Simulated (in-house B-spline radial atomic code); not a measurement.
# Hg⁹⁺: excited configurations

Wanted: excitation energies of Hg⁹⁺ as differences of total energies (ΔSCF).

Method: Dirac-Hartree-Fock, average of configuration, Fermi nucleus, basis-set limit. Code: in-house B-spline radial atomic code version 1.

### Step 1. The atom as given

* element: mercury (Z = 80)
* charge: +9
* electrons: 71
* configuration: [Xe] 4f14 5d3
* Hamiltonian: Dirac-Coulomb
* nucleus: Fermi, rms radius 5.465 fm

The outer shells:

[Xe] 4f14 5d3
```
[Xe] core
4f [↑↓][↑↓][↑↓][↑↓][↑↓][↑↓][↑↓]
5d [↑ ][↑ ][↑ ][  ][  ]
```

The boxes draw the filling by Hund's rule, which heavy ions in jj coupling don't follow; these runs average over all states of the configuration.

The run's settings:

```ini
Z = 80
electrons = 71.0
configuration = [Xe] 4f14 5d3
hamiltonian = dirac
method = hf
spin_polarised = False
nucleus = fermi
rms_radius = 5.4648
mass_number = 202
atomic_mass = 201.970643604
speed_of_light = 137.035999084
```

This reference run was done before. Its total energy is -19627.068907 hartree, and its levels are (the highest eight at most):

```
orbital  occupation  energy (eV)  <r> (bohr)
  4d5/2           6      -533.09      0.4521
  5s1/2           2      -282.55      0.8853
  4f5/2           6      -272.40      0.4718
  4f7/2           8      -268.02      0.4780
  5p1/2           2      -236.68      0.9359
  5p3/2           4      -215.47       1.006
  5d3/2         1.2      -153.29       1.163
  5d5/2         1.8      -150.41       1.188
```

### Step 2. [Xe] 4f14 5d2 7f1

Changes to the settings of step 1:

```diff
@@ -2,3 +2,3 @@
 electrons = 71.0
-configuration = [Xe] 4f14 5d3
+configuration = [Xe] 4f14 5d2 7f1
 hamiltonian = dirac
```

Main fields of the result record, rounded:

```text
{
  "status": "converged",
  "iterations": 9,
  "energy [hartree]": {"total": -19622.9313965, "kinetic": 22618.6463873, "nuclear": -49066.5310522, "coulomb": 7183.7468856, "exact_exchange": -358.793617151},
  "breit [hartree]": {"gaunt": 25.34769, "retardation": -2.687447, "frequency_dependence": -0.4973672},
  "qed [hartree]": {"self_energy": 18.99961, "uehling": -3.909428, "wichmann_kroll": 0.1738967},
  "recoil [hartree]": 0.0321246,
  "total_with_corrections [hartree]": -19585.4723191,
  "orbitals [hartree, bohr; first row names the columns]": [
    ["name", "occ", "eps", "<r>"],
    ["1s1/2", 2.0, -3080.473, 0.016591],
    ["2s1/2", 2.0, -556.50229, 0.069215],
    ["2p1/2", 2.0, -533.10759, 0.056998],
    ["2p3/2", 4.0, -461.40843, 0.065628],
    ["3s1/2", 2.0, -139.29455, 0.17976],
    ["3p1/2", 2.0, -128.82622, 0.17036],
    ["3p3/2", 4.0, -112.7261, 0.18606],
    ["3d3/2", 4.0, -95.623609, 0.16222],
    ["3d5/2", 6.0, -92.205924, 0.16701],
    ["4s1/2", 2.0, -36.766878, 0.39879],
    ["4p1/2", 2.0, -32.23928, 0.40125],
    ["4p3/2", 4.0, -28.300986, 0.43344],
    ["4d3/2", 4.0, -20.888471, 0.4412],
    ["4d5/2", 6.0, -20.144447, 0.45197],
    ["5s1/2", 2.0, -10.878298, 0.88012],
    ["5p1/2", 2.0, -9.1703915, 0.92854],
    ["5p3/2", 4.0, -8.37542, 0.99684],
    ["4f5/2", 6.0, -10.565008, 0.47076],
    ["4f7/2", 8.0, -10.40365, 0.4769],
    ["5d3/2", 0.8, -6.0847123, 1.1429],
    ["5d5/2", 1.2, -5.9743573, 1.1663],
    ["7f5/2", 0.42857, -1.4124726, 4.7347],
    ["7f7/2", 0.57143, -1.4090148, 4.7489]
  ],
  "sum_r [bohr^k]": {"-1": 613.3814, "1": 32.75509, "2": 44.81495},
  "energy_minus_base [hartree]": 4.1375104,
  "energy_minus_base_with_corrections [hartree]": 4.13659984
}
```

Run time: 1.6 s. Hardware: 1 thread, shared host.

energy_minus_base is the energy less that of the reference run.

### Step 3. Run with [Kr] 4d9 4f14 5s2 5p6 5d3 6p1

Changes to the settings of step 2:

```diff
@@ -2,3 +2,3 @@
 electrons = 71.0
-configuration = [Xe] 4f14 5d2 7f1
+configuration = [Kr] 4d9 4f14 5s2 5p6 5d3 6p1
 hamiltonian = dirac
```

Result record:

```text
{
  "status": "converged",
  "iterations": 10,
  "energy [hartree]": {"total": -19611.249588, "kinetic": 22607.6480489, "nuclear": -49023.2336503, "coulomb": 7160.03991695, "exact_exchange": -355.703903478},
  "breit [hartree]": {"gaunt": 25.33336, "retardation": -2.68547, "frequency_dependence": -0.4977639},
  "qed [hartree]": {"self_energy": 19.00258, "uehling": -3.909941, "wichmann_kroll": 0.1739199},
  "recoil [hartree]": 0.03215033,
  "total_with_corrections [hartree]": -19573.8007564,
  "orbitals [hartree, bohr; first row names the columns]": [
    ["name", "occ", "eps", "<r>"],
    ["1s1/2", 2.0, -3081.0363, 0.016591],
    ["2s1/2", 2.0, -557.06018, 0.069211],
    ["2p1/2", 2.0, -533.67123, 0.056994],
    ["2p3/2", 4.0, -461.96674, 0.065623],
    ["3s1/2", 2.0, -139.75083, 0.17971],
    ["3p1/2", 2.0, -129.28969, 0.17031],
    ["3p3/2", 4.0, -113.17974, 0.18599],
    ["3d3/2", 4.0, -96.087352, 0.16233],
    ["3d5/2", 6.0, -92.666742, 0.16713],
    ["4s1/2", 2.0, -37.04399, 0.39775],
    ["4p1/2", 2.0, -32.491174, 0.39998],
    ["4p3/2", 4.0, -28.525445, 0.43185],
    ["4d3/2", 3.6, -21.175315, 0.4383],
    ["4d5/2", 5.4, -20.42464, 0.44879],
    ["4f5/2", 6.0, -10.800256, 0.46398],
    ["4f7/2", 8.0, -10.635532, 0.46977],
    ["5s1/2", 2.0, -10.86614, 0.87118],
    ["5p1/2", 2.0, -9.1449405, 0.91795],
    ["5p3/2", 4.0, -8.3238721, 0.98547],
    ["5d3/2", 1.2, -5.9620526, 1.1292],
    ["5d5/2", 1.8, -5.8454567, 1.1527],
    ["6p1/2", 0.33333, -3.9212493, 1.8929],
    ["6p3/2", 0.66667, -3.7172978, 2.0002]
  ],
  "sum_r [bohr^k]": {"-1": 612.8401, "1": 30.42488, "2": 24.51686},
  "energy_minus_base [hartree]": 15.8193189,
  "energy_minus_base_with_corrections [hartree]": 15.8081625
}
```

It took 1.7 s on 1 thread, shared host.

Radial density 4πr²n(r) and radial functions P(r) = rR(r):

```
r (bohr)      4πr²n    4d5/2    5d5/2    6p3/2
 0.00178      25.44   0.0001   0.0000   0.0024
 0.00275      44.18   0.0003   0.0001   0.0053
 0.00425      70.51   0.0011   0.0004   0.0115
 0.00657      99.07   0.0036   0.0015   0.0241
  0.0102      116.0   0.0119   0.0049   0.0480
  0.0157      110.2   0.0368   0.0150   0.0866
  0.0243      104.0   0.1069   0.0436   0.1360
  0.0375      132.8   0.2740   0.1115   0.1627
  0.0580      145.6   0.5884   0.2380   0.0964
  0.0897      116.4   0.9382   0.3726  -0.0971
   0.139      139.6   0.8311   0.3050  -0.2270
   0.214      92.30  -0.2184  -0.1490   0.0204
   0.331      88.17  -1.4912  -0.5702   0.3299
   0.512      59.61  -1.4631  -0.1246  -0.0594
   0.792      23.84  -0.5521   0.8401  -0.5100
    1.23      9.211  -0.0706   1.0142   0.1698
    1.89      1.522  -0.0025   0.4072   0.8816
    2.93     0.1683   0.0000   0.0433   0.4245
    4.53  0.0009608   0.0000   0.0007   0.0340
    7.00  3.818e-08   0.0000   0.0000   0.0002
```

Clear maxima of the radial density (full grid of the record): 0.010, 0.047, 0.14, 0.33 bohr.

### Step 4. Configuration [Kr] 4d9 4f14 5s2 5p6 5d3 7p1

Changes to the settings of step 3:

```diff
@@ -2,3 +2,3 @@
 electrons = 71.0
-configuration = [Kr] 4d9 4f14 5s2 5p6 5d3 6p1
+configuration = [Kr] 4d9 4f14 5s2 5p6 5d3 7p1
 hamiltonian = dirac
```

Result record:

```text
{
  "status": "converged",
  "iterations": 10,
  "energy [hartree]": {"total": -19609.7511893, "kinetic": 22606.0221738, "nuclear": -49006.6026294, "coulomb": 7146.46368365, "exact_exchange": -355.634417405},
  "breit [hartree]": {"gaunt": 25.33148, "retardation": -2.685176, "frequency_dependence": -0.4976968},
  "qed [hartree]": {"self_energy": 19.00246, "uehling": -3.909942, "wichmann_kroll": 0.1739197},
  "recoil [hartree]": 0.03214858,
  "total_with_corrections [hartree]": -19572.3039902,
  "orbitals [hartree, bohr; first row names the columns]": [
    ["name", "occ", "eps", "<r>"],
    ["1s1/2", 2.0, -3081.2428, 0.016591],
    ["2s1/2", 2.0, -557.26162, 0.069211],
    ["2p1/2", 2.0, -533.8733, 0.056994],
    ["2p3/2", 4.0, -462.16824, 0.065623],
    ["3s1/2", 2.0, -139.94818, 0.17971],
    ["3p1/2", 2.0, -129.48699, 0.17031],
    ["3p3/2", 4.0, -113.37681, 0.18599],
    ["3d3/2", 4.0, -96.285393, 0.16233],
    ["3d5/2", 6.0, -92.864692, 0.16713],
    ["4s1/2", 2.0, -37.237673, 0.39773],
    ["4p1/2", 2.0, -32.684501, 0.39997],
    ["4p3/2", 4.0, -28.718383, 0.43182],
    ["4d3/2", 3.6, -21.368916, 0.43824],
    ["4d5/2", 5.4, -20.618117, 0.44872],
    ["4f5/2", 6.0, -10.993419, 0.46379],
    ["4f7/2", 8.0, -10.828644, 0.46957],
    ["5s1/2", 2.0, -11.046152, 0.87069],
    ["5p1/2", 2.0, -9.3229939, 0.91705],
    ["5p3/2", 4.0, -8.4998635, 0.98396],
    ["5d3/2", 1.2, -6.1337339, 1.124],
    ["5d5/2", 1.8, -6.0164942, 1.1473],
    ["7p1/2", 0.33333, -2.346388, 3.1608],
    ["7p3/2", 0.66667, -2.253931, 3.2927]
  ],
  "sum_r [bohr^k]": {"-1": 612.6323, "1": 31.68077, "2": 31.89012},
  "energy_minus_base [hartree]": 17.3177176,
  "energy_minus_base_with_corrections [hartree]": 17.3049287
}
```

Run time: 1.7 s. Hardware: 1 thread, shared host.

### Step 5. Run with [Xe] 4f13 5d3 8f1

Changes to the settings of step 4:

```diff
@@ -2,3 +2,3 @@
 electrons = 71.0
-configuration = [Kr] 4d9 4f14 5s2 5p6 5d3 7p1
+configuration = [Xe] 4f13 5d3 8f1
 hamiltonian = dirac
```

Result record:

```text
{
  "status": "converged",
  "iterations": 9,
  "energy [hartree]": {"total": -19618.4610967, "kinetic": 22615.2754296, "nuclear": -49017.1300379, "coulomb": 7139.98727045, "exact_exchange": -356.593758801},
  "breit [hartree]": {"gaunt": 25.35787, "retardation": -2.689373, "frequency_dependence": -0.4976494},
  "qed [hartree]": {"self_energy": 19.00194, "uehling": -3.909733, "wichmann_kroll": 0.1739103},
  "recoil [hartree]": 0.03213905,
  "total_with_corrections [hartree]": -19580.9919988,
  "orbitals [hartree, bohr; first row names the columns]": [
    ["name", "occ", "eps", "<r>"],
    ["1s1/2", 2.0, -3081.1033, 0.016591],
    ["2s1/2", 2.0, -557.18552, 0.069219],
    ["2p1/2", 2.0, -533.77866, 0.057001],
    ["2p3/2", 4.0, -462.08893, 0.065633],
    ["3s1/2", 2.0, -140.05221, 0.17976],
    ["3p1/2", 2.0, -129.5782, 0.17037],
    ["3p3/2", 4.0, -113.48043, 0.18606],
    ["3d3/2", 4.0, -96.367096, 0.16221],
    ["3d5/2", 6.0, -92.951675, 0.167],
    ["4s1/2", 2.0, -37.417116, 0.39777],
    ["4p1/2", 2.0, -32.880379, 0.40001],
    ["4p3/2", 4.0, -28.912222, 0.43181],
    ["4d3/2", 4.0, -21.477323, 0.43868],
    ["4d5/2", 6.0, -20.724996, 0.44922],
    ["5s1/2", 2.0, -11.197399, 0.87088],
    ["5p1/2", 2.0, -9.4743497, 0.91723],
    ["5p3/2", 4.0, -8.6517692, 0.984],
    ["4f5/2", 5.5714, -11.176419, 0.46353],
    ["4f7/2", 7.4286, -11.011634, 0.46931],
    ["5d3/2", 1.2, -6.2880741, 1.1225],
    ["5d5/2", 1.8, -6.1707523, 1.1456],
    ["8f5/2", 0.42857, -1.0411812, 6.6294],
    ["8f7/2", 0.57143, -1.0389127, 6.6458]
  ],
  "sum_r [bohr^k]": {"-1": 612.7638, "1": 35.0453, "2": 69.76484},
  "energy_minus_base [hartree]": 8.60781025,
  "energy_minus_base_with_corrections [hartree]": 8.61692011
}
```

It took 1.6 s on 1 thread, shared host.

### Step 6. Configuration [Xe] 4f14 5d2 8s1

Changes to the settings of step 5:

```diff
@@ -2,3 +2,3 @@
 electrons = 71.0
-configuration = [Xe] 4f13 5d3 8f1
+configuration = [Xe] 4f14 5d2 8s1
 hamiltonian = dirac
```

Result record:

```text
{
  "status": "converged",
  "iterations": 10,
  "energy [hartree]": {"total": -19623.2145575, "kinetic": 22619.1248347, "nuclear": -49067.5324453, "coulomb": 7183.98337622, "exact_exchange": -358.790323122},
  "breit [hartree]": {"gaunt": 25.34861, "retardation": -2.687548, "frequency_dependence": -0.4973558},
  "qed [hartree]": {"self_energy": 19.00051, "uehling": -3.909605, "wichmann_kroll": 0.1739043},
  "recoil [hartree]": 0.03212523,
  "total_with_corrections [hartree]": -19585.7539227,
  "orbitals [hartree, bohr; first row names the columns]": [
    ["name", "occ", "eps", "<r>"],
    ["1s1/2", 2.0, -3080.465, 0.016591],
    ["2s1/2", 2.0, -556.49818, 0.069215],
    ["2p1/2", 2.0, -533.10238, 0.056998],
    ["2p3/2", 4.0, -461.40369, 0.065628],
    ["3s1/2", 2.0, -139.29335, 0.17976],
    ["3p1/2", 2.0, -128.82424, 0.17036],
    ["3p3/2", 4.0, -112.72418, 0.18606],
    ["3d3/2", 4.0, -95.621223, 0.16222],
    ["3d5/2", 6.0, -92.203597, 0.16701],
    ["4s1/2", 2.0, -36.765137, 0.39877],
    ["4p1/2", 2.0, -32.236537, 0.40124],
    ["4p3/2", 4.0, -28.298072, 0.43344],
    ["4d3/2", 4.0, -20.885235, 0.4412],
    ["4d5/2", 6.0, -20.141177, 0.45196],
    ["5s1/2", 2.0, -10.875928, 0.87981],
    ["5p1/2", 2.0, -9.1660001, 0.9284],
    ["5p3/2", 4.0, -8.3706959, 0.99671],
    ["4f5/2", 6.0, -10.561405, 0.47074],
    ["4f7/2", 8.0, -10.400018, 0.47689],
    ["5d3/2", 0.8, -6.0786108, 1.1427],
    ["5d5/2", 1.2, -5.9682061, 1.1661],
    ["8s1/2", 1.0, -1.6936053, 4.4688]
  ],
  "sum_r [bohr^k]": {"-1": 613.3939, "1": 32.47894, "2": 41.57383},
  "energy_minus_base [hartree]": 3.85434936,
  "energy_minus_base_with_corrections [hartree]": 3.85499624
}
```

It took 1.6 s on 1 thread, shared host.

### Step 7. Run with [Kr] 4d9 4f14 5s2 5p6 5d3 7d1

Changes to the settings of step 6:

```diff
@@ -2,3 +2,3 @@
 electrons = 71.0
-configuration = [Xe] 4f14 5d2 8s1
+configuration = [Kr] 4d9 4f14 5s2 5p6 5d3 7d1
 hamiltonian = dirac
```

Result record:

```text
{
  "status": "converged",
  "iterations": 10,
  "energy [hartree]": {"total": -19609.3364635, "kinetic": 22605.491871, "nuclear": -49002.6408888, "coulomb": 7143.43789287, "exact_exchange": -355.625338514},
  "breit [hartree]": {"gaunt": 25.33029, "retardation": -2.684997, "frequency_dependence": -0.4976291},
  "qed [hartree]": {"self_energy": 19.00229, "uehling": -3.90993, "wichmann_kroll": 0.173919},
  "recoil [hartree]": 0.03214806,
  "total_with_corrections [hartree]": -19571.8903748,
  "orbitals [hartree, bohr; first row names the columns]": [
    ["name", "occ", "eps", "<r>"],
    ["1s1/2", 2.0, -3081.2907, 0.016591],
    ["2s1/2", 2.0, -557.30549, 0.069211],
    ["2p1/2", 2.0, -533.91756, 0.056994],
    ["2p3/2", 4.0, -462.21214, 0.065623],
    ["3s1/2", 2.0, -139.99127, 0.17971],
    ["3p1/2", 2.0, -129.52988, 0.17031],
    ["3p3/2", 4.0, -113.41974, 0.18599],
    ["3d3/2", 4.0, -96.328782, 0.16233],
    ["3d5/2", 6.0, -92.908088, 0.16712],
    ["4s1/2", 2.0, -37.280475, 0.39773],
    ["4p1/2", 2.0, -32.727174, 0.39997],
    ["4p3/2", 4.0, -28.760979, 0.43183],
    ["4d3/2", 3.6, -21.412449, 0.43822],
    ["4d5/2", 5.4, -20.661646, 0.4487],
    ["4f5/2", 6.0, -11.036659, 0.46377],
    ["4f7/2", 8.0, -10.87189, 0.46955],
    ["5s1/2", 2.0, -11.087377, 0.87069],
    ["5p1/2", 2.0, -9.3642278, 0.917],
    ["5p3/2", 4.0, -8.5407837, 0.98383],
    ["5d3/2", 1.2, -6.1752853, 1.1222],
    ["5d5/2", 1.8, -6.0579597, 1.1454],
    ["7d3/2", 0.4, -1.8804436, 3.7657],
    ["7d5/2", 0.6, -1.8629681, 3.8034]
  ],
  "sum_r [bohr^k]": {"-1": 612.5827, "1": 32.21394, "2": 36.14313},
  "energy_minus_base [hartree]": 17.7324434,
  "energy_minus_base_with_corrections [hartree]": 17.7185441
}
```

Run time: 1.8 s. Hardware: 1 thread, shared host.

### Step 8. All configurations in order

| net move | configuration | energy above the reference (eV) | with Breit, QED, recoil (eV) | largest <r> (bohr) |
| --- | --- | --- | --- | --- |
| 5d → 8s | [Xe] 4f14 5d2 8s1 | 104.88 | 104.90 | 4.47 |
| 5d → 7f | [Xe] 4f14 5d2 7f1 | 112.59 | 112.56 | 4.75 |
| 4f → 8f | [Xe] 4f13 5d3 8f1 | 234.23 | 234.48 | 6.65 |
| 4d → 6p | [Kr] 4d9 4f14 5s2 5p6 5d3 6p1 | 430.47 | 430.16 | 2.00 |
| 4d → 7p | [Kr] 4d9 4f14 5s2 5p6 5d3 7p1 | 471.24 | 470.89 | 3.29 |
| 4d → 7d | [Kr] 4d9 4f14 5s2 5p6 5d3 7d1 | 482.52 | 482.15 | 3.80 |

Quantum defects of the promoted electron, δ = n − ζ/√(−2ε) with ζ = 10 and ε its orbital energy in hartree:

| promotion | δ |
| --- | --- |
| 5d → 8s | 2.567 |
| 5d → 7f | 1.046 |
| 4f → 8f | 1.066 |
| 4d → 6p | 2.366 |
| 4d → 7p | 2.322 |
| 4d → 7d | 1.829 |

What this shows: At the bottom stands 5d → 8s (104.88 eV), at the top 4d → 7d (482.52 eV). 4 of them lie more than 2 % above the ionisation threshold that Koopmans' theorem gives (150.41 eV), where such states can decay by emitting an electron. Two partly filled shells share a symmetry and can mix in the average, which may lower the energy, for: 4f → 8f; 4d → 6p; 4d → 7p; 4d → 7d. These are averages over configurations, without correlation, not spectroscopic levels.
